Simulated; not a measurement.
# CsPbI2Br: energy landscapes, part 2 of 4

The task, for CsPbI2Br: relax the cell and disturb the structure and relax it again.

DFT LDA, scalar-relativistic, plane waves, PAW. Earlier steps stand in the parts before.

### 3 Relaxing cell and atoms

The input, input.yaml:

```yaml
crystal:
  lattice:
    - [6.375296, 0.0, 0.0]
    - [0.0, 6.375296, 0.0]
    - [0.0, 0.0, 5.96222]
  atoms:
    - { symbol: Cs, position: [0.5, 0.5, 0.5] }
    - { symbol: Pb, position: [0.0, 0.0, 0.0] }
    - { symbol: I, position: [0.0, 0.5, 0.0] }
    - { symbol: I, position: [0.5, 0.0, 0.0] }
    - { symbol: Br, position: [0.0, 0.0, 0.5] }
basis:
  ecutwfc: 420
kpoints:
  mp_grid: { grid: [4, 4, 6] }
hamiltonian:
  xc: lda
scf:
  occupations: { method: gaussian, width: 0.02 }
output:
  forces: true
  stress: true
  eigenvalues: true
  write_density: true
  write_potential: true
  elf: true
  volumetric_format: npy
relax:
  adjacent_minimum: "off"
  f_tol: 0.005
  max_steps: 80
  cell: { stress_tol: 0.05 }
```

Command:

```console
> dft run input.yaml --threads 1 --pin off --max-ram 2560MiB --backend cpu --events-out ev --progress --plain --runs-dir out
```

What it wrote:

```text
Warning: RAYON_NUM_THREADS=1 ignored (pool sized by the plan → 1); use --threads N
Engine: dft, x86_64-unknown-linux-gnu
Pseudopotentials: kind: paw
Pseudopotential: Cs, paw, valence charge 9, recommended cutoff 420 eV (normal), Cs.paw
Pseudopotential: Pb, paw, valence charge 14, recommended cutoff 420 eV (normal), Pb.paw
Pseudopotential: I, paw, valence charge 17, recommended cutoff 420 eV (normal), I.paw
Pseudopotential: Br, paw, valence charge 7, recommended cutoff 420 eV (normal), Br.paw
Functional definition: SPW92
  exchange = slater_x
  correlation = pw_c
Crystal: 5 atoms, lattice volume = 242.331 Å³
Basis set: ecut = 420 eV, 4695 PW (Γ)
Bands: 39, of which v1, the nominal top of the filled ones, is band 32 counted from 1 (31 counted from 0)
Symmetry: 16 space group operations
Space group: P4/mmm (ITA 123), of the structure as read, at distance tolerance 6.2e-5 Å
k-points: 24 of 96
Non-local potential: Cs, projectors of the file, l = 0: 3, l = 1: 2, l = 2: 2, l = 3: 2
Non-local potential: Pb, projectors of the file, l = 0: 2, l = 1: 2, l = 2: 2, l = 3: 2
Non-local potential: I, projectors of the file, l = 0: 2, l = 1: 2, l = 2: 2, l = 3: 2
Non-local potential: Br, projectors of the file, l = 0: 2, l = 1: 2, l = 2: 2
PAW form: soft (Blöchl's): semilocal exchange-correlation on the pseudo side does not see the compensation charge
PAW frozen core: Cs, regenerated for the run's functional, and the local potential with it (the file was generated under x = pbe(κ = 0.804, μ = 0.2195149727645171), c = pbe(β = 0.06672455060314922))
PAW frozen core: Pb, regenerated for the run's functional, and the local potential with it (the file was generated under x = pbe(κ = 0.804, μ = 0.2195149727645171), c = pbe(β = 0.06672455060314922))
PAW frozen core: I, regenerated for the run's functional, and the local potential with it (the file was generated under x = pbe(κ = 0.804, μ = 0.2195149727645171), c = pbe(β = 0.06672455060314922))
PAW frozen core: Br, regenerated for the run's functional, and the local potential with it (the file was generated under x = pbe(κ = 0.804, μ = 0.2195149727645171), c = pbe(β = 0.06672455060314922))
PAW one-centre angular grid: Cs, 194 points (default); XC on 64 Gauss nodes
PAW one-centre angular grid: Pb, 590 points (default); XC on 64 Gauss nodes
PAW one-centre angular grid: I, 590 points (default); XC on 64 Gauss nodes
PAW one-centre angular grid: Br, 110 points (default); XC on 64 Gauss nodes
Initial density: superposition of atomic densities (neutral atoms: chi_scale 0, normalization atom), corrected by the library's trained network
Initial wavefunctions: pseudopotential atomic-orbital guess
Functional: x = slater, c = lda
SCF iter   1: F=—  HF=-34517.829729 eV  |F-HF|=—  |Δ(HF+E_count)|=         —  Δρ=3.58e-3  dr2=2.28e-2  ethr=1.77e-3  ⟨swp⟩=10.2  Hψ=4891  notcnv=0
preconditioner: auto → Resta (q_TF=auto, 2.185 Å⁻¹)  ε∞=2.6  [insulator: Δε(μ)=1.320 eV  Ē_g=12.285 eV  σ=0.020 eV  W_gap=1.00  n_scr=32 (ndim 8)  ℏωp=15.5 eV  f_vac=0.143  D(μ)=0.00/eV (n_scr^D=0)  ε∞_Penn≈2.6]
SCF iter   2: F=—  HF=-34517.823402 eV  |F-HF|=—  |Δ(HF+E_count)|=   6.33e-3  Δρ=1.98e-3  dr2=6.26e-3  ethr=3.56e-5  ⟨swp⟩=3.2  Hψ=1846  notcnv=0  defer=55
SCF iter   3: F=—  HF=-34517.822471 eV  |F-HF|=—  |Δ(HF+E_count)|=   9.31e-4  Δρ=3.25e-4  dr2=2.07e-4  ethr=9.79e-6  ⟨swp⟩=2.7  Hψ=1753  notcnv=0  defer=55
SCF iter   4: F=—  HF=-34517.822381 eV  |F-HF|=—  |Δ(HF+E_count)|=   9.10e-5  Δρ=7.42e-5  dr2=3.11e-5  ethr=3.23e-7  ⟨swp⟩=2.0  Hψ=1648  notcnv=0  defer=55
SCF iter   5: F=—  HF=-34517.822334 eV  |F-HF|=—  |Δ(HF+E_count)|=   4.64e-5  Δρ=3.84e-5  dr2=4.19e-6  ethr=4.87e-8  ⟨swp⟩=2.0  Hψ=1238  notcnv=0  defer=55
SCF iter   6: F=—  HF=-34517.822335 eV  |F-HF|=—  |Δ(HF+E_count)|=   1.31e-6  Δρ=1.13e-5  dr2=4.10e-7  ethr=6.55e-9  ⟨swp⟩=2.1  Hψ=1651  notcnv=0  defer=55
SCF iter   7: F=-34517.822335 eV  HF=-34517.822335 eV  |F-HF|=1.53e-8  |Δ(HF+E_count)|=   8.93e-8  Δρ=3.34e-6  dr2=2.40e-8  ethr=1.56e-10  ⟨swp⟩=16.3  Hψ=7522  notcnv=0
SCF 1 converged in 7 iterations: F = -34517.822335 eV  dr2 = 2.40e-8
relax step   1: F+E_penalty+E_count = -34517.82233548 eV  Δ(F+E_penalty+E_count) = +0.000e0 eV  max|allowed force component| = 1.101e-28 eV/Å  Δτ_max = 0.0000 Å  P = -1.740 GPa  Ω = 242.331 Å³  (7 SCF iters, dr2 threshold 1.00e-7 eV, accepted)
Crystal: 5 atoms, lattice volume = 230.473 Å³
Basis set: ecut = 420 eV, 4535 PW (Γ)
Initial density: handed on by an earlier stage of this run
Initial wavefunctions: those handed on with the density
iter 1 solved again at ethr=1.12e-5 eV; its pass at ethr=3.10e-3 eV (dr2=7.18e-3 eV) is discarded
SCF iter   1: F=—  HF=-34517.930082 eV  |F-HF|=—  |Δ(HF+E_count)|=         —  Δρ=9.50e-4  dr2=6.86e-3  ethr=1.12e-5  ⟨swp⟩=3.3  Hψ=5711  notcnv=0
preconditioner: auto → Resta (q_TF=auto, 2.204 Å⁻¹)  ε∞=3.0  [insulator: Δε(μ)=1.167 eV  Ē_g=9.758 eV  σ=0.020 eV  W_gap=1.00  n_scr=32 (ndim 8)  ℏωp=13.8 eV  f_vac=0.105  D(μ)=0.00/eV (n_scr^D=0)  ε∞_Penn≈3.0]
SCF iter   2: F=—  HF=-34517.927838 eV  |F-HF|=—  |Δ(HF+E_count)|=   2.24e-3  Δρ=4.99e-4  dr2=2.00e-3  ethr=1.07e-5  ⟨swp⟩=2.8  Hψ=1294  notcnv=0
SCF iter   3: F=—  HF=-34517.926915 eV  |F-HF|=—  |Δ(HF+E_count)|=   9.23e-4  Δρ=1.60e-4  dr2=1.88e-4  ethr=3.12e-6  ⟨swp⟩=2.9  Hψ=1445  notcnv=0
SCF iter   4: F=—  HF=-34517.926794 eV  |F-HF|=—  |Δ(HF+E_count)|=   1.22e-4  Δρ=5.07e-5  dr2=7.99e-6  ethr=2.94e-7  ⟨swp⟩=2.7  Hψ=1766  notcnv=0
SCF iter   5: F=-34517.926792 eV  HF=-34517.926792 eV  |F-HF|=9.97e-8  |Δ(HF+E_count)|=   1.66e-6  Δρ=1.20e-5  dr2=4.23e-7  ethr=7.81e-10  ⟨swp⟩=12.5  Hψ=8255  notcnv=0
SCF 2 converged in 5 iterations: F = -34517.926792 eV  dr2 = 4.23e-7
relax step   2: F+E_penalty+E_count = -34517.92679212 eV  Δ(F+E_penalty+E_count) = -1.045e-1 eV  max|allowed force component| = 2.138e-29 eV/Å  Δτ_max = 0.0000 Å  P = -0.982 GPa  Ω = 230.473 Å³  energy of the carried Pulay correction = +1.257e-3 eV  (5 SCF iters, dr2 threshold 5.00e-7 eV, accepted)
Crystal: 5 atoms, lattice volume = 216.734 Å³
Basis set: ecut = 420 eV, 4231 PW (Γ)
iter 1 solved again at ethr=1.53e-5 eV; its pass at ethr=3.10e-3 eV (dr2=9.79e-3 eV) is discarded
SCF iter   1: F=—  HF=-34517.967138 eV  |F-HF|=—  |Δ(HF+E_count)|=         —  Δρ=1.16e-3  dr2=9.31e-3  ethr=1.53e-5  ⟨swp⟩=3.3  Hψ=5778  notcnv=0
preconditioner: auto → Resta (q_TF=auto, 2.226 Å⁻¹)  ε∞=3.1  [insulator: Δε(μ)=0.933 eV  Ē_g=9.933 eV  σ=0.020 eV  W_gap=1.00  n_scr=32 (ndim 8)  ℏωp=14.3 eV  f_vac=0.080  D(μ)=0.00/eV (n_scr^D=0)  ε∞_Penn≈3.1]
SCF iter   2: F=—  HF=-34517.964118 eV  |F-HF|=—  |Δ(HF+E_count)|=   3.02e-3  Δρ=6.25e-4  dr2=2.81e-3  ethr=1.45e-5  ⟨swp⟩=3.0  Hψ=1321  notcnv=0
SCF iter   3: F=—  HF=-34517.962854 eV  |F-HF|=—  |Δ(HF+E_count)|=   1.26e-3  Δρ=1.87e-4  dr2=2.11e-4  ethr=4.40e-6  ⟨swp⟩=3.0  Hψ=1474  notcnv=0
SCF iter   4: F=—  HF=-34517.962735 eV  |F-HF|=—  |Δ(HF+E_count)|=   1.19e-4  Δρ=5.15e-5  dr2=7.87e-6  ethr=3.30e-7  ⟨swp⟩=2.3  Hψ=1418  notcnv=0
SCF iter   5: F=-34517.962734 eV  HF=-34517.962734 eV  |F-HF|=2.79e-8  |Δ(HF+E_count)|=   1.38e-6  Δρ=1.22e-5  dr2=4.16e-7  ethr=7.81e-10  ⟨swp⟩=13.5  Hψ=8501  notcnv=0
SCF 3 converged in 5 iterations: F = -34517.962734 eV  dr2 = 4.16e-7
relax step   3: F+E_penalty+E_count = -34517.96273380 eV  Δ(F+E_penalty+E_count) = -3.594e-2 eV  max|allowed force component| = 5.438e-30 eV/Å  Δτ_max = 0.0000 Å  P = +0.255 GPa  Ω = 216.734 Å³  energy of the carried Pulay correction = +2.836e-3 eV  (5 SCF iters, dr2 threshold 5.00e-7 eV, accepted)
Crystal: 5 atoms, lattice volume = 219.412 Å³
Basis set: ecut = 420 eV, 4319 PW (Γ)
iter 1 solved again at ethr=7.05e-7 eV; its pass at ethr=3.10e-3 eV (dr2=4.51e-4 eV) is discarded
SCF iter   1: F=—  HF=-34517.964599 eV  |F-HF|=—  |Δ(HF+E_count)|=         —  Δρ=2.38e-4  dr2=3.85e-4  ethr=7.05e-7  ⟨swp⟩=3.2  Hψ=5802  notcnv=0
preconditioner: auto → Resta (q_TF=auto, 2.222 Å⁻¹)  ε∞=2.7  [insulator: Δε(μ)=1.007 eV  Ē_g=12.513 eV  σ=0.020 eV  W_gap=1.00  n_scr=32 (ndim 8)  ℏωp=16.2 eV  f_vac=0.086  D(μ)=0.00/eV (n_scr^D=0)  ε∞_Penn≈2.7]
SCF iter   2: F=—  HF=-34517.964470 eV  |F-HF|=—  |Δ(HF+E_count)|=   1.29e-4  Δρ=1.28e-4  dr2=1.12e-4  ethr=6.02e-7  ⟨swp⟩=2.1  Hψ=1073  notcnv=0
SCF iter   3: F=—  HF=-34517.964377 eV  |F-HF|=—  |Δ(HF+E_count)|=   9.37e-5  Δρ=3.56e-5  dr2=7.08e-6  ethr=1.75e-7  ⟨swp⟩=2.0  Hψ=1222  notcnv=0
SCF iter   4: F=-34517.964374 eV  HF=-34517.964374 eV  |F-HF|=3.68e-8  |Δ(HF+E_count)|=   2.30e-6  Δρ=8.11e-6  dr2=1.98e-7  ethr=3.98e-10  ⟨swp⟩=12.0  Hψ=8226  notcnv=0
SCF 4 converged in 4 iterations: F = -34517.964374 eV  dr2 = 1.98e-7
relax step   4: F+E_penalty+E_count = -34517.96437419 eV  Δ(F+E_penalty+E_count) = -1.640e-3 eV  max|allowed force component| = 3.392e-30 eV/Å  Δτ_max = 0.0000 Å  P = -0.025 GPa  Ω = 219.412 Å³  energy of the carried Pulay correction = +2.517e-3 eV  (4 SCF iters, dr2 threshold 2.55e-7 eV, accepted)
Initial wavefunctions: pseudopotential atomic-orbital guess (no wavefunctions were taken with the density)
iter 1 solved again at ethr=2.14e-7 eV; its pass at ethr=3.10e-3 eV (dr2=1.37e-4 eV) is discarded
SCF iter   1: F=—  HF=-34517.961995 eV  |F-HF|=—  |Δ(HF+E_count)|=         —  Δρ=8.11e-5  dr2=2.41e-6  ethr=2.14e-7  ⟨swp⟩=4.0  Hψ=7857  notcnv=0
preconditioner: auto → Resta (q_TF=auto, 2.222 Å⁻¹)  ε∞=2.7  [insulator: Δε(μ)=1.003 eV  Ē_g=12.510 eV  σ=0.020 eV  W_gap=1.00  n_scr=32 (ndim 8)  ℏωp=16.2 eV  f_vac=0.084  D(μ)=0.00/eV (n_scr^D=0)  ε∞_Penn≈2.7]
SCF iter   2: F=—  HF=-34517.961955 eV  |F-HF|=—  |Δ(HF+E_count)|=   4.06e-5  Δρ=4.02e-5  dr2=5.84e-7  ethr=3.77e-9  ⟨swp⟩=2.1  Hψ=1571  notcnv=0
SCF iter   3: F=—  HF=-34517.961955 eV  |F-HF|=—  |Δ(HF+E_count)|=   1.58e-7  Δρ=5.28e-6  dr2=1.95e-8  ethr=9.13e-10  ⟨swp⟩=2.2  Hψ=1705  notcnv=0
SCF iter   4: F=—  HF=-34517.961955 eV  |F-HF|=—  |Δ(HF+E_count)|=   3.32e-9  Δρ=5.19e-7  dr2=1.27e-9  ethr=3.05e-11  ⟨swp⟩=2.5  Hψ=1337  notcnv=0
SCF iter   5: F=—  HF=-34517.961955 eV  |F-HF|=—  |Δ(HF+E_count)|=  1.31e-10  Δρ=1.98e-7  dr2=1.62e-10  ethr=1.99e-12  ⟨swp⟩=2.2  Hψ=1475  notcnv=0
SCF iter   6: F=-34517.961955 eV  HF=-34517.961955 eV  |F-HF|=1.46e-11  |Δ(HF+E_count)|=  7.28e-12  Δρ=5.64e-8  dr2=8.82e-12  ethr=1.00e-12  ⟨swp⟩=8.1  Hψ=5309  notcnv=0
SCF 5 converged in 6 iterations: F = -34517.961955 eV  dr2 = 8.82e-12
relax step   5: F+E_penalty+E_count = -34517.96195471 eV  Δ(F+E_penalty+E_count) = +2.419e-3 eV  max|allowed force component| = 7.110e-30 eV/Å  Δτ_max = 0.0000 Å  P = -0.028 GPa  Ω = 219.412 Å³  stress off target by 3.47e-2 GPa  SCF on the basis re-selected at this cell (its energy is not comparable with the rows above)  (6 SCF iters)
basis re-selected at this cell: Δ(F+E_penalty+E_count) = +2.419e-3 eV, ΔP = -0.003 GPa vs the last step (what re-selecting the basis moved, of the pressure what is left beyond the Pulay correction that the steps carried, after the strain that the cell walked since its last selection, with what the two solves' SCF thresholds leave and, on support functions, any second-order correction that the steps lacked; it is no measure of the basis error at this ecutwfc). This SCF's stress stands 3.47e-2 GPa from its target on what of the cell is left free (relax.cell.stress_tol is 5.00e-2 GPa) and its largest allowed force component is 7.11e-30 eV/Å (relax.f_tol is 5.00e-3 eV/Å): within both
SCF converged after 6 iterations
Free energy (F): -34517.961955 eV
Harris-Foulkes:  -34517.961955 eV  (|F-HF|=1.46e-11)
Internal energy: -34517.961955 eV  (E = F + TS)
E sigma→0 (E₀):  -34517.961955 eV
Fermi energy:    5.166883 eV
--- Per-component energies (eV) ---
  E_band       = -994.074505
  E_kinetic    = 944.861141
  E_local      = -6854.161538  (includes V_loc(G=0)·N_el)
  E_nonlocal   = 287.412661
  E_hartree    = 3229.584583
  E_xc         = -908.930530
  E_vxc        = -623.642246  (∫ρ·V_xc dr)
  E_paw        = -26484.009484  (= ΣΔE_a)
  E_vpaw       = -1207.713892  (= ΣTr[D̂ρ^β])
  E_aug_tail   = 0.000142  (compensation charges beyond the density's cutoff)
  E_ewald      = -4734.680714
  E_core_change = 1.961784  (= ΣΔE_core)
  E_smearing   = -0.000000  (= −TS)
  E_closure    = -0.000000  (closes the sum)
  Σ components = -34517.961955   (vs F -34517.961955, Δ=0.00e0)
--- Forces (eV/Å), atoms counted from 1 ---
  atom   1  Cs    -0.00000000     0.00000000     0.00000000
  atom   2  Pb     0.00000000    -0.00000000     0.00000000
  atom   3  I      0.00000000    -0.00000000     0.00000000
  atom   4  I      0.00000000     0.00000000     0.00000000
  atom   5  Br    -0.00000000    -0.00000000     0.00000000
  max |Σ_I F_I| component: 1.18e-29 eV/Å
--- Stress (GPa, compression-positive) ---
       -0.024227      -0.000000       0.000000
       -0.000000      -0.024227      -0.000000
        0.000000      -0.000000      -0.034657
  P = ⅓ Tr σ = -0.0277 GPa (-0.277 kbar)
--- Band table (eV; the first three rows and the last of 24) ---
  k-point 0: bands = ["-39.9440", "-39.9438", "-39.9107", "-39.9101", "-39.9062", "-39.9062", "-39.8222", "-39.8222", "-39.8213", "-39.8211", "-17.0032", "-12.3077", "-12.2397", "-12.1404", "-12.1212", "-12.1212", "-9.9310", "-7.9745", "-7.4290", "-3.7393", "-3.7379", "-3.7379", "-2.5334", "0.0384", "0.3161", "0.3161", "2.5281", "2.5281", "2.8521", "2.8575", "2.9071", "2.9071", "7.1288", "7.9051", "8.3694", "8.5854", "8.8235", "8.8235", "10.3498"]
  k-point 1: bands = ["-39.9440", "-39.9438", "-39.9107", "-39.9101", "-39.9062", "-39.9062", "-39.8222", "-39.8222", "-39.8213", "-39.8211", "-17.0028", "-12.2840", "-12.2396", "-12.1404", "-12.1216", "-12.1216", "-9.9389", "-8.0175", "-7.4271", "-3.7357", "-3.7334", "-3.7334", "-2.8200", "0.3555", "0.3555", "0.6384", "2.4499", "2.4499", "2.7642", "2.7763", "2.8743", "2.8743", "7.4820", "8.1306", "8.6836", "8.6951", "9.0681", "9.0681", "9.7101"]
  k-point 2: bands = ["-39.9440", "-39.9438", "-39.9107", "-39.9101", "-39.9062", "-39.9062", "-39.8222", "-39.8222", "-39.8213", "-39.8211", "-17.0022", "-12.2396", "-12.2350", "-12.1404", "-12.1223", "-12.1223", "-9.9563", "-8.1044", "-7.4232", "-3.7367", "-3.7244", "-3.7244", "-3.1994", "0.4418", "0.4418", "1.6664", "2.2887", "2.2887", "2.6359", "2.8002", "2.8106", "2.8106", "7.9510", "8.3175", "8.7148", "9.0223", "9.4339", "9.6698", "9.6698"]
  k-point 23: bands = ["-39.9438", "-39.9438", "-39.9104", "-39.9104", "-39.9062", "-39.9061", "-39.8222", "-39.8222", "-39.8212", "-39.8212", "-17.0009", "-12.2087", "-12.1986", "-12.1423", "-12.1236", "-12.1236", "-9.9631", "-7.7426", "-7.7426", "-4.6688", "-3.7997", "-3.7571", "-3.7571", "1.7021", "1.7021", "1.8828", "2.4805", "2.8300", "3.2252", "3.2252", "3.3931", "4.6653", "5.6687", "5.6687", "5.8456", "8.1561", "9.1556", "9.1556", "9.2483"]
--- Relaxed structure (4 steps of the walk, 4 accepted, 1 SCFs on fresh bases) ---
  F+E_penalty+E_count = -34517.96195471 eV   max|allowed force component| = 7.110e-30 eV/Å   (the final SCF, on the basis selected at the relaxed cell)
  cell:  # Å, volume = 219.4124 Å³
    - [6.176787789020583, 2.9172006466131853e-33, -8.763910803327376e-33]
    - [3.311084278223405e-33, 6.176787789020583, -1.2924306662210313e-33]
    - [-5.617530261716629e-33, -1.2086899128693567e-33, 5.750898766513506]
  atoms:
    - { symbol: Cs, position: [0.5, 0.5, 0.49999999999999994] }
    - { symbol: Pb, position: [1.2422231909482973e-34, 1.882473711676325e-35, 8.883112912748771e-36] }
    - { symbol: I, position: [-7.341381964435872e-35, 0.5, -3.2302228773632036e-36] }
    - { symbol: I, position: [0.5, -3.6239315270697285e-35, -7.268001474067197e-36] }
    - { symbol: Br, position: [-8.461470048561735e-34, 2.4547976421969417e-35, 0.49999999999999994] }
```

It took 2 min on 1 thread of Intel Xeon Platinum 8175M at 2.50GHz (Skylake/Cascade Lake), shared host; peak memory 0.62 GiB.

Step by step:

```
step  energy from step 1 (eV/cell)  largest force component (eV/Å)  pressure (GPa)  volume (Å³)
   1                        0.0000                          0.0000           -1.74       242.33
   2                       -0.1045                          0.0000           -0.98       230.47
   3                       -0.1404                          0.0000            0.26       216.73
   4                       -0.1420                          0.0000           -0.02       219.41
   5                       -0.1396                          0.0000           -0.03       219.41
```

Step 1 is the start. Step 5 repeats the geometry before it on a plane-wave basis chosen anew for that cell, so its energy need not be comparable with the rows above.

|  | before | after | change |
| --- | --- | --- | --- |
| a (Å) | 6.375 | 6.177 | -3.1 % |
| b (Å) | 6.375 | 6.177 | -3.1 % |
| c (Å) | 5.962 | 5.751 | -3.5 % |
| volume (Å³/atom) | 48.47 | 43.88 | -9.5 % |
| shortest distance (Å) | 2.981 | 2.875 | -3.5 % |
| space group (0.01 Å) | P4/mmm | P4/mmm | same |

The run keeps the 16 symmetry operations of the start, so it could not have lowered the symmetry.

Density in a lattice plane of the grid's cell (edges 6.18 and 5.75 Å, at 0.000 of the third edge), which holds Pb and I and Br.

Values in e/Å³, 12 rows by 12 columns:
```
 4.88  2.33  0.41  0.19  0.49  2.19  7.64  2.19  0.49  0.19  0.41  2.33
 0.86  0.49  0.15  0.09  0.22  0.54  0.79  0.54  0.22  0.09  0.15  0.49
 0.28  0.20  0.09  0.05  0.07  0.14  0.19  0.14  0.07  0.05  0.09  0.20
 0.71  0.48  0.16  0.05  0.03  0.04  0.04  0.04  0.03  0.05  0.16  0.48
 0.97  1.10  0.38  0.08  0.02  0.01  0.01  0.01  0.02  0.08  0.38  1.10
 0.10  1.07  0.54  0.10  0.02  0.01  0.01  0.01  0.02  0.10  0.54  1.07
 0.97  1.10  0.38  0.08  0.02  0.01  0.01  0.01  0.02  0.08  0.38  1.10
 0.71  0.48  0.16  0.05  0.03  0.04  0.04  0.04  0.03  0.05  0.16  0.48
 0.28  0.20  0.09  0.05  0.07  0.14  0.19  0.14  0.07  0.05  0.09  0.20
 0.86  0.49  0.15  0.09  0.22  0.54  0.79  0.54  0.22  0.09  0.15  0.49
 4.88  2.33  0.41  0.19  0.49  2.19  7.64  2.19  0.49  0.19  0.41  2.33
10.23  4.41  0.64  0.24  0.66  6.62 18.48  6.62  0.66  0.24  0.64  4.41
```
Columns run along the first of these edges and rows up along the second, over one cell in 12 and 12 even steps from the bottom left corner. Atoms in the plane (fractional): Pb at (0.00, 0.00), I at (0.50, 1.00), Br at (1.00, 0.50).

ELF in the same plane.

Ten even steps from '0' (0.00) to '9' (0.88):
```
002442367653235676324420
334432367766566776323443
444321247887778874212344
222110025788888752001122
444321002478887420012344
988763100134543100136788
789986310001110001368998
027998620000000002689972
005998630000000003689950
027998620000000002689972
789986310001110001368998
988763100134543100136788
444321002478887420012344
222110025788888752001122
444321247887778874212344
334432367766566776323443
002442367653235676324420
001443377642624677334410
```
Columns run along the first of these edges and rows up along the second, over one cell in 24 and 18 even steps from the bottom left corner. Atoms in the plane (fractional): Pb at (0.00, 0.00), I at (0.50, 1.00), Br at (1.00, 0.50).

Both are smooth fields of the valence electrons: close to the nuclei they are not physical.

The highest ELF values outside the cores: 0.90 in the shell around Br, 0.9 Å from Br; 0.80 beside I, off the lines to its neighbours, 1.3 Å from I.

[end of part 2 of 4]
